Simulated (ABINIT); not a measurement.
Here is an ABINIT 10.8.3 (patched build) calculation.

The input run.abi:

```
# Pseudopotentials
pp_dirpath "./"
pseudos "Cr.GGA_PBE-JTH.xml, C.GGA_PBE-JTH.xml"

# Structure
acell 2.9048681962 2.9048681962 2.9048681962 Angstrom
rprim
     0.0000000000     0.7071067812     0.7071067812
     0.7071067812     0.0000000000     0.7071067812
     0.7071067812     0.7071067812     0.0000000000
ntypat 2
znucl 24 6
natom 2
typat 1 2
xred
     0.5000000000     0.5000000000     0.5000000000
     0.0000000000     0.0000000000     0.0000000000

# Plane-wave basis
ecut 625.861884 eV
pawecutdg 45.0

# k points
kptopt 1
ngkpt 11 11 11
nshiftk 1
shiftk 0.0 0.0 0.0

# Exchange and correlation
ixc 7

# Bands and occupations
nband 14
occopt 3
tsmear 0.00183747

# Spin
nsppol 2
spinat
     0.0000000000     0.0000000000     3.0000000000
     0.0000000000     0.0000000000     0.0000000000

# DFT+U
usepawu 1
lpawu 2 -1
upawu 4.0 0.0 eV
jpawu 0.0 0.0 eV

# SCF cycle
nstep 100
tolvrs 1.0e-9

# Output
iomode 3
prtwf 0
prtden 0
prteig 0
prtebands 0
```

Potentials or basis: JTH PAW PBE v2.0.

Run with:

```bash
$ abinit run.abi > log 2>&1
```

Question: Predict the net moment.

Answer: 1.99 μB per cell.

Question: Predict the site moments.

Answer: Cr +2.25; C -0.28 μB.

Eigenvalues of the final occupation matrices:
| site | spin | trace | eigenvalues |
| --- | --- | --- | --- |
| atom 1 | 1 | 3.02 | 0.48 0.48 0.69 0.69 0.69 |
| atom 1 | 2 | 0.74 | 0.09 0.09 0.09 0.24 0.24 |

Caveat: the U is typed as a test and isn't derived for this compound. The state reached can hang on the start; a lower one may exist.

Run time: the LDA+U single point behind this (2 atoms in its input) took 39 s of wall time on one thread of Arm Neoverse V2. The host was shared, so the time is rough.
